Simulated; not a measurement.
**NiSb: trial inputs**

The task: vary one input for NiSb at random, run each variation, and where one fails, undo its changes one group at a time.

Computed with an electronic-structure code (DFT PBE, scalar-relativistic, plane waves, PAW for the reference; the trials change it, as their inputs show, unless a step's input says otherwise).

11 further runs of the same task are left out: 1 for a broken database entry, 5 that didn't finish, 5 set aside as unsound or not needed.

## Step 1: The system as given

The structure is hexagonal, space group P6_3/mmc (No. 194). The conventional cell has a = 3.940 Å, b = 3.940 Å, c = 5.140 Å, α = 90.00°, β = 90.00°, γ = 120.00°. Ni (site symmetry -3m) is surrounded by 2 Ni at 2.57 Å and 6 Sb at 2.61 Å. Around Sb (site symmetry -6m2) lie 6 Ni at 2.61 Å.

Coordinates:

```
Ni Sb
1.0
     3.94000    0.00000    0.00000
    -1.97000    3.41214    0.00000
     0.00000    0.00000    5.14000
Ni Sb
2 2
Cartesian
  0.0000 0.0000 0.0000
  0.0000 0.0000 2.5700
  0.0000 2.2748 1.2850
  1.9700 1.1374 3.8550
```

Source of the structure: the Crystallography Open Database. It is taken as it stands there.

## Step 2: The reference input

input.yaml

```yaml
crystal:
  lattice:
    - [3.9399999606, 0.0, 0.0]
    - [-1.9699999803, 3.4121400568, 0.0]
    - [0.0, 0.0, 5.14]
  atoms:
    - { symbol: Ni, position: [0.0, 0.0, 0.0], spin: 2.0 }
    - { symbol: Ni, position: [0.0, 0.0, 0.5], spin: 2.0 }
    - { symbol: Sb, position: [0.3333333333, 0.6666666667, 0.25] }
    - { symbol: Sb, position: [0.6666666667, 0.3333333333, 0.75] }
basis:
  ecutwfc: 420
kpoints:
  mp_grid: { grid: [6, 6, 4] }
hamiltonian:
  xc: pbe
scf:
  occupations: { method: gaussian, width: 0.1 }
  lower_state_search: "off"
output:
  forces: true
  stress: true
  eigenvalues: true
  populations: true
magnetization:
  spin_polarized: true
```

Its results, from an earlier run: -6162.3547 eV/atom at zero smearing, pressure 2.70 GPa, largest force 0.000 eV/Å, no gap on the mesh, in 13 SCF cycles and 4.7 s.

These settings were drawn at random to show what each does; none of the numbers is a converged property of the crystal. Energies are extrapolated to zero smearing. Many trials also carry a cap on SCF cycles, which stays when other changes are undone.

## Step 3: Trial 1

input.yaml

```yaml
crystal:
  lattice:
    - [3.9399999606, 0.0, 0.0]
    - [-1.9699999803, 3.4121400568, 0.0]
    - [0.0, 0.0, 5.14]
  atoms:
    - { symbol: Ni, position: [0.0, 0.0, 0.0] }
    - { symbol: Ni, position: [0.0, 0.0, 0.5] }
    - { symbol: Sb, position: [0.3333333333, 0.6666666667, 0.25] }
    - { symbol: Sb, position: [0.6666666667, 0.3333333333, 0.75] }
basis:
  ecutwfc: 60
kpoints:
  mp_grid: { grid: [6, 6, 4] }
hamiltonian:
  xc: pbe
scf:
  occupations: { method: gaussian, width: 0.11 }
  max_iter: 85
output:
  forces: true
  stress: true
  eigenvalues: true
```

The run is started by

```console
dft run input.yaml --threads 1 --pin off --max-ram 1331MiB --backend cpu --events-out ev --progress --plain --runs-dir out
```

Standard output, shortened:

```text
Warning: basis.ecutwfc = 60 eV is below the records' recommended 420 eV, and the density's cutoff is lower with it unless basis.ecutrho_ratio is high enough to keep the records' density cutoff: compare with a run at a higher cutoff
Warning: RAYON_NUM_THREADS=1 ignored (pool sized by the plan → 1); use --threads N
[...]
Pseudopotentials: kind: paw
Pseudopotential: Ni, paw, valence charge 18, recommended cutoff 420 eV (normal), Ni.paw
Pseudopotential: Sb, paw, valence charge 15, recommended cutoff 420 eV (normal), Sb.paw
Functional definition: PBE
[...]
Crystal: 4 atoms, lattice volume = 69.101 Å³
Basis set: ecut = 60 eV, 73 PW (Γ), exchange–correlation on 20×20×30 points (8 copies of the dense FFT grid, shifted against one another)
Bands: 40, of which v1, the nominal top of the filled ones, is band 33 counted from 1 (32 counted from 0)
Symmetry: 24 space group operations
Space group: P63/mmc (ITA 194), of the structure as read, at distance tolerance 4.1e-5 Å
k-points: 21 of 144
[...]
SCF iter   1: F=—  HF=-23063.374180 eV  |F-HF|=—  |Δ(HF+E_count)|=         —  Δρ=2.56e0  dr2=3.27e3  ethr=1.77e-3  ⟨swp⟩=1.0  Hψ=1539  notcnv=0
[...]
SCF iter  10: F=-20666.299019 eV  HF=-20666.299019 eV  |F-HF|=6.57e-9  |Δ(HF+E_count)|=   1.30e-6  Δρ=7.48e-6  dr2=3.70e-8  ethr=1.52e-10  ⟨swp⟩=12.3  Hψ=4973  notcnv=0
the search or the solves at the SCF's close seem to have found levels that the self-consistency loop had missed (the run counts 1). By its estimate they hold under 1e-12 electrons; where the run keeps them, the occupations were computed again with them
[...]
SCF converged after 10 iterations
Free energy (F): -20666.299019 eV
[...]
E sigma→0 (E₀):  -20666.297547 eV
Entropy (-TS):   -0.002944 eV (-0.736 meV/atom)
Fermi energy:    30.561235 eV
[...]
--- Forces (eV/Å), atoms counted from 1 ---
  atom   1  Ni    -0.00000000    -0.00000000     0.00000000
  atom   2  Ni     0.00000000    -0.00000000     0.00000000
  atom   3  Sb    -0.00000000    -0.00000000     0.00000000
  atom   4  Sb    -0.00000000     0.00000000     0.00000000
[...]
--- Stress (GPa, compression-positive) ---
    -6056.510935       0.000000       0.000000
        0.000000   -6056.510935       0.000000
        0.000000       0.000000   -6092.622609
  P = ⅓ Tr σ = -6068.5482 GPa (-60685.482 kbar)
--- Band table (eV; the first three rows and the last of 21) ---
[...]
```

It took 0.67 s on 1 thread of an x86-64 CPU, shared host; peak memory 0.34 GiB.

The run converges in 10 SCF iterations on 21 irreducible k-points: energy 996 eV per atom above the reference, pressure -6069 GPa, no gap on the mesh. It warns that the cutoff lies under the recommended one.

## Step 4: Trial 2

input.yaml

```yaml
crystal:
  lattice:
    - [3.9399999606, 0.0, 0.0]
    - [-1.9699999803, 3.4121400568, 0.0]
    - [0.0, 0.0, 5.14]
  atoms:
    - { symbol: Ni, position: [0.0, 0.0, 0.0] }
    - { symbol: Ni, position: [0.0, 0.0, 0.5] }
    - { symbol: Sb, position: [0.3333333333, 0.6666666667, 0.25] }
    - { symbol: Sb, position: [0.6666666667, 0.3333333333, 0.75] }
total_charge: -2
basis: {}
kpoints:
  mp_grid: { grid: [0, 4, 4] }
hamiltonian:
  xc: pbe
  dispersion: d3bj
scf:
  occupations: { method: gaussian, width: 0.1 }
  n_extra_bands: 12
  max_iter: 89
output:
  forces: true
  stress: true
  eigenvalues: true
```

The run is started by

```console
dft run input.yaml --threads 1 --pin off --max-ram 1331MiB --backend cpu --events-out ev --progress --plain --runs-dir out
```

Standard output:

```text
Error: invalid value for `kpoints.mp_grid.grid`: each dimension must be in 1..=255
```

Run time: 0.05 s. Hardware: 1 thread, shared host; peak memory 0.09 GiB.

The program refuses the input.

## Step 5: Trial 2, with the k-points set back

Edit input.yaml of step 4 so:

```diff
@@ -13,3 +13,3 @@
 kpoints:
-  mp_grid: { grid: [0, 4, 4] }
+  mp_grid: { grid: [6, 6, 4] }
 hamiltonian:
```

The run is started by

```console
dft run input.yaml --threads 1 --pin off --max-ram 1331MiB --backend cpu --events-out ev --progress --plain --runs-dir out
```

Standard output, shortened:

```text
Warning: RAYON_NUM_THREADS=1 ignored (pool sized by the plan → 1); use --threads N
scf.n_extra_bands = 12 over 34 filled bands (N_el = 68.0): the run solves 46 bands
[...]
Pseudopotentials: kind: paw
Pseudopotential: Ni, paw, valence charge 18, recommended cutoff 420 eV (normal), Ni.paw
Pseudopotential: Sb, paw, valence charge 15, recommended cutoff 420 eV (normal), Sb.paw
Functional definition: PBE
[...]
Crystal: 4 atoms, lattice volume = 69.101 Å³
Basis set: ecut = 420 eV, 1385 PW (Γ), exchange–correlation on 54×54×72 points (8 copies of the dense FFT grid, shifted against one another)
Bands: 46, of which v1, the nominal top of the filled ones, is band 34 counted from 1 (33 counted from 0)
Symmetry: 24 space group operations
Space group: P63/mmc (ITA 194), of the structure as read, at distance tolerance 4.1e-5 Å
k-points: 21 of 144
[...]
SCF iter   1: F=—  HF=-24643.304873 eV  |F-HF|=—  |Δ(HF+E_count)|=         —  Δρ=6.72e-1  dr2=2.35e2  ethr=1.77e-3  ⟨swp⟩=8.5  Hψ=4588  notcnv=0  defer=20
[...]
SCF iter  10: F=-24620.145443 eV  HF=-24620.145443 eV  |F-HF|=3.97e-8  |Δ(HF+E_count)|=   7.09e-8  Δρ=8.00e-6  dr2=3.31e-8  ethr=1.47e-10  ⟨swp⟩=11.2  Hψ=5012  notcnv=0
[...]
SCF converged after 10 iterations
Free energy (F): -24620.145443 eV
[...]
E sigma→0 (E₀):  -24620.138335 eV
Entropy (-TS):   -0.014217 eV (-3.554 meV/atom)
Fermi energy:    16.296863 eV
[...]
--- Forces (eV/Å), atoms counted from 1 ---
  atom   1  Ni    -0.00000000     0.00000000     0.00000000
  atom   2  Ni     0.00000000     0.00000000     0.00000000
  atom   3  Sb     0.00000000     0.00000000     0.00000000
  atom   4  Sb    -0.00000000    -0.00000000     0.00000000
[...]
--- Stress (GPa, compression-positive) ---
       -3.960661       0.000000       0.000000
        0.000000      -3.960661       0.000000
        0.000000       0.000000      -7.450595
  P = ⅓ Tr σ = -5.1240 GPa (-51.240 kbar)
--- Band table (eV; the first three rows and the last of 21) ---
[...]
```

Run time: 2.1 s. Hardware: 1 thread of an x86-64 CPU, shared host; peak memory 0.44 GiB.

The run converges in 10 SCF iterations on 21 irreducible k-points: pressure -5.12 GPa (with the neutralising background of the charged cell), no gap on the mesh.

## Step 6: Trial 3

input.yaml

```yaml
crystal:
  lattice:
    - [3.9399999606, 0.0, 0.0]
    - [-1.9699999803, 3.4121400568, 0.0]
    - [0.0, 0.0, 5.14]
  atoms:
    - { symbol: Ni, position: [0.0, 0.0, 0.0] }
    - { symbol: Ni, position: [0.0, 0.0, 0.5] }
    - { symbol: Sb, position: [0.3333333333, 0.6666666667, 0.25] }
    - { symbol: Sb, position: [0.6666666667, 0.3333333333, 0.75] }
total_charge: 0.25
basis: {}
kpoints:
  mp_grid: { grid: [3, 3, 1] }
  band_path: { path: [VBM, CBM], npoints: 5 }
hamiltonian:
  xc: pbe
scf:
  occupations: { method: methfessel_paxton, width: room }
  mixing: { algorithm: msr1, ndim: 1, preconditioner: local_kerker }
  initial_density: { chi_scale: 0, normalization: atom }
  convergence: { dr2_threshold: "1e-12 eV" }
  max_iter: 93
output:
  forces: true
  stress: true
  eigenvalues: true
```

The run is started by

```console
dft run input.yaml --threads 1 --pin off --max-ram 1331MiB --backend cpu --events-out ev --progress --plain --runs-dir out
```

Standard output:

```text
Error: YAML parse error: error: line 19 column 52: expected `<number> [<unit>]`, got `room`
  --> <input>:19:52
   |
17 |   xc: pbe
18 | scf:
19 |   occupations: { method: methfessel_paxton, width: room }
   |                                                    ^ expected `<number> [<unit>]`, got `room`
20 |   mixing: { algorithm: msr1, ndim: 1, preconditioner: local_kerker }
21 |   initial_density: { chi_scale: 0, normalization: atom }
   |
```

It took 0.01 s on 1 thread, shared host; peak memory 0.05 GiB.

The program refuses the input.

## Step 7: Trial 3, with the occupations set back

Edit input.yaml of step 6 so:

```diff
@@ -18,3 +18,3 @@
 scf:
-  occupations: { method: methfessel_paxton, width: room }
+  occupations: { method: gaussian, width: 0.1 }
   mixing: { algorithm: msr1, ndim: 1, preconditioner: local_kerker }
```

The run is started by

```console
dft run input.yaml --threads 1 --pin off --max-ram 1331MiB --backend cpu --events-out ev --progress --plain --runs-dir out
```

Standard output, shortened:

```text
Warning: RAYON_NUM_THREADS=1 ignored (pool sized by the plan → 1); use --threads N
[...]
Pseudopotentials: kind: paw
Pseudopotential: Ni, paw, valence charge 18, recommended cutoff 420 eV (normal), Ni.paw
Pseudopotential: Sb, paw, valence charge 15, recommended cutoff 420 eV (normal), Sb.paw
Functional definition: PBE
[...]
Crystal: 4 atoms, lattice volume = 69.101 Å³
Basis set: ecut = 420 eV, 1385 PW (Γ), exchange–correlation on 54×54×72 points (8 copies of the dense FFT grid, shifted against one another)
Bands: 40, of which v1, the nominal top of the filled ones, is band 33 counted from 1 (32 counted from 0)
Symmetry: 24 space group operations
Space group: P63/mmc (ITA 194), of the structure as read, at distance tolerance 4.1e-5 Å
k-points: 3 of 9
[...]
SCF iter   1: F=—  HF=-24656.940296 eV  |F-HF|=—  |Δ(HF+E_count)|=         —  Δρ=2.19e-1  dr2=2.84e1  ethr=3.10e-3  ⟨swp⟩=6.3  Hψ=460  notcnv=0
[...]
NSCF: frozen V_eff on 21 k-points
NSCF: frozen V_eff on 10 k-points
NSCF: frozen V_eff on 6 k-points
NSCF: frozen V_eff on 6 k-points
NSCF: frozen V_eff on 6 k-points
NSCF: frozen V_eff on 6 k-points
NSCF: frozen V_eff on 3 k-points
NSCF: frozen V_eff on 3 k-points
NSCF: frozen V_eff on 3 k-points
WARN: the band path's VBM lies 3.550 eV over its CBM: any gap on the run's own k-points comes from their sampling
NSCF: frozen V_eff on 6 k-points
SCF converged after 50 iterations
Free energy (F): -24652.710014 eV
[...]
E sigma→0 (E₀):  -24652.707025 eV
Entropy (-TS):   -0.005977 eV (-1.494 meV/atom)
Fermi energy:    14.542807 eV
[...]
--- Forces (eV/Å), atoms counted from 1 ---
  atom   1  Ni     0.00000000     0.00000000     0.00000000
  atom   2  Ni     0.00000000     0.00000000     0.00000000
  atom   3  Sb     0.00000000    -0.00000000     0.00000000
  atom   4  Sb     0.00000000     0.00000000     0.00000000
[...]
--- Stress (GPa, compression-positive) ---
       -4.461467       0.000000       0.000000
       -0.000000      -4.461467       0.000000
        0.000000       0.000000      15.588832
  P = ⅓ Tr σ = 2.2220 GPa (22.220 kbar)
--- Band table (eV) ---
[...]
```

It took 8.9 s on 1 thread of an x86-64 CPU, shared host; peak memory 0.37 GiB.

The run converges in 50 SCF iterations on 3 irreducible k-points: pressure 2.22 GPa (with the neutralising background of the charged cell), no gap on the mesh.

## Step 8: Trial 4

input.yaml

```yaml
crystal:
  lattice:
    - [3.9399999606, 0.0, 0.0]
    - [-1.9699999803, 3.4121400568, 0.0]
    - [0.0, 0.0, 5.14]
  atoms:
    - { symbol: Ni, position: [0.584, 0.949, 0.866] }
    - { symbol: Ni, position: [0.584, 0.949, 1.366] }
    - { symbol: Sb, position: [0.9173333333, 1.6156666667, 1.116] }
    - { symbol: Sb, position: [1.2506666667, 1.2823333333, 1.616] }
basis:
  ecutwfc: 420
kpoints:
  mp_grid: { kspacing: 0.8 }
hamiltonian:
  xc: pbe
scf:
  occupations: { method: gaussian, width: 0.1 }
  mixing: { beta: 0.85, preconditioner: local_kerker }
  initial_density: { chi_scale: 0, normalization: atom }
  max_iter: 59
output:
  forces: true
  stress: true
  eigenvalues: true
```

The run is started by

```console
dft run input.yaml --threads 1 --pin off --max-ram 1331MiB --backend cpu --events-out ev --progress --plain --runs-dir out
```

Standard output, shortened:

```text
Warning: RAYON_NUM_THREADS=1 ignored (pool sized by the plan → 1); use --threads N
[...]
Pseudopotentials: kind: paw
Pseudopotential: Ni, paw, valence charge 18, recommended cutoff 420 eV (normal), Ni.paw
Pseudopotential: Sb, paw, valence charge 15, recommended cutoff 420 eV (normal), Sb.paw
Functional definition: PBE
[...]
Crystal: 4 atoms, lattice volume = 69.101 Å³
Basis set: ecut = 420 eV, 1385 PW (Γ), exchange–correlation on 54×54×72 points (8 copies of the dense FFT grid, shifted against one another)
Bands: 40, of which v1, the nominal top of the filled ones, is band 33 counted from 1 (32 counted from 0)
Symmetry: 24 space group operations
Space group: P63/mmc (ITA 194), of the structure as read, at distance tolerance 4.1e-5 Å
k-points: 6 of 18
[...]
SCF iter   1: F=—  HF=-24652.452439 eV  |F-HF|=—  |Δ(HF+E_count)|=         —  Δρ=1.83e-1  dr2=2.17e1  ethr=3.10e-3  ⟨swp⟩=5.8  Hψ=888  notcnv=0
[...]
SCF iter  11: F=-24649.208567 eV  HF=-24649.208567 eV  |F-HF|=5.70e-9  |Δ(HF+E_count)|=   4.85e-9  Δρ=2.15e-6  dr2=5.82e-9  ethr=3.25e-11  ⟨swp⟩=2.2  Hψ=848  notcnv=0
[...]
SCF converged after 11 iterations
Free energy (F): -24649.208567 eV
[...]
E sigma→0 (E₀):  -24649.201877 eV
Entropy (-TS):   -0.013380 eV (-3.345 meV/atom)
Fermi energy:    15.465121 eV
[...]
--- Forces (eV/Å), atoms counted from 1 ---
  atom   1  Ni    -0.00000000    -0.00000000     0.00000000
  atom   2  Ni    -0.00000000     0.00000000     0.00000000
  atom   3  Sb     0.00000000     0.00000000     0.00000000
  atom   4  Sb     0.00000000    -0.00000000     0.00000000
[...]
--- Stress (GPa, compression-positive) ---
        3.763862       0.000000       0.000000
        0.000000       3.763862       0.000000
        0.000000       0.000000       7.313391
  P = ⅓ Tr σ = 4.9470 GPa (49.470 kbar)
--- Band table (eV; the first three rows and the last of 6) ---
[...]
```

Wall time 0.95 s (1 thread of an x86-64 CPU, shared host); peak memory 0.35 GiB.

The run converges in 11 SCF iterations on 6 irreducible k-points: energy 54.3 meV per atom above the reference, pressure 4.95 GPa, no gap on the mesh.

## Step 9: Trial 5

input.yaml

```yaml
crystal:
  lattice:
    - [3.9399999606, 0.0, 0.0]
    - [-1.9699999803, 3.4121400568, 0.0]
    - [0.0, 0.0, 5.14]
  atoms:
    - { symbol: Ni, position: [0.0, 0.0, 0.0] }
    - { symbol: Ni, position: [0.0, 0.0, 0.5] }
    - { symbol: Sb, position: [0.3333333333, 0.6666666667, 0.25] }
    - { symbol: Sb, position: [0.6666666667, 0.3333333333, 0.75] }
basis:
  ecutwfc: 500
kpoints:
  mp_grid: { grid: [3, 3, 2] }
hamiltonian:
  xc: r2scan
  hubbard: { sites: [{ species: Ni, l: d, u: 5.7, j: 0.31 }] }
scf:
  occupations: { method: gaussian, width: 0.1 }
  max_iter: 60
output:
  forces: true
  stress: true
  eigenvalues: true
```

The run is started by

```console
dft run input.yaml --threads 1 --pin off --max-ram 1331MiB --backend cpu --events-out ev --progress --plain --runs-dir out
```

Standard output, shortened:

```text
Warning: RAYON_NUM_THREADS=1 ignored (pool sized by the plan → 1); use --threads N
Ni: projections on atomic orbitals take those of the free atom [Ne] 3s2 3p6 3d8 4s2, of charge +0.00 (hamiltonian.pseudopotentials.projection_atoms); the dataset's partial waves leave at most 1.6e-6 of an orbital's norm unspanned inside its sphere
Sb: projections on atomic orbitals take those of the free atom [Kr] 4d10 5s2 5p3, of charge +0.00 (hamiltonian.pseudopotentials.projection_atoms); the dataset's partial waves leave at most 3.6e-6 of an orbital's norm unspanned inside its sphere
[...]
Pseudopotentials: kind: paw
Pseudopotential: Ni, paw, valence charge 18, recommended cutoff 500 eV (meta_gga), Ni.paw
Pseudopotential: Sb, paw, valence charge 15, recommended cutoff 500 eV (meta_gga), Sb.paw
Functional definition: r2SCAN
[...]
Crystal: 4 atoms, lattice volume = 69.101 Å³
[...]
SCF converged after 11 iterations
Free energy (F): -24685.020163 eV
[...]
E sigma→0 (E₀):  -24685.012196 eV
Entropy (-TS):   -0.015934 eV (-3.984 meV/atom)
Fermi energy:    15.193413 eV
[...]
--- DFT+U+J on-site energies (Liechtenstein; fll double counting; per corrected site; eV) ---
  site 0 (l=d): U=5.7000  J=0.3100  Tr N=9.1093  E_int=207.615239  E_dc=205.509833  E_U=2.105406
  site 1 (l=d): U=5.7000  J=0.3100  Tr N=9.1093  E_int=207.615239  E_dc=205.509833  E_U=2.105406
--- Forces (eV/Å), atoms counted from 1 ---
  atom   1  Ni     0.00000000     0.00000000     0.00000000
  atom   2  Ni     0.00000000     0.00000000     0.00000000
  atom   3  Sb     0.00000000    -0.00000000     0.00000000
  atom   4  Sb     0.00000000     0.00000000     0.00000000
[...]
--- Stress (GPa, compression-positive) ---
       -1.142251       0.000000       0.000000
        0.000000      -1.142251       0.000000
        0.000000       0.000000       4.928887
  P = ⅓ Tr σ = 0.8815 GPa (8.815 kbar)
--- Band table (eV; the first three rows and the last of 6) ---
[...]
Occupation matrices written to <dir>
```

Run time: 3 s. Hardware: 1 thread of an x86-64 CPU, shared host; peak memory 0.54 GiB.

The run converges in 11 SCF iterations on 6 irreducible k-points: pressure 0.88 GPa, no gap on the mesh. It warns that the count of filled bands differs between k-points. Under a U the state reached may not be the lowest.

## Step 10: Summary of the trials

| trial | keys drawn | first outcome | set back | last run, energy against the reference (per atom) | its CPU time |
| --- | --- | --- | --- | --- | --- |
| 1 | the wavefunction cutoff, the occupations | converged | none | 996 eV | 0.65 s |
| 2 | the band count, the charge, the dispersion correction, the wavefunction cutoff, the k-points | refused | the k-points | n/a | 2.1 s |
| 3 | the charge, the wavefunction cutoff, the SCF limits, the k-points, the mixing, the occupations, the task | refused | the occupations | n/a | 8.9 s |
| 4 | the structure, the k-points, the mixing | converged | none | 54.3 meV | 0.93 s |
| 5 | the Hubbard term, the SCF limits, the k-points, the functional | converged | none | n/a | 3 s |

Of the 5 drawn inputs in this table 3 converged at once. Energies (at zero smearing) are compared only where functional, U, dispersion, potentials, charge, fields and number of atoms are the reference's. The inputs are trials, many of them unsound on purpose. Their numbers show the effect of the settings and aren't properties of the material.
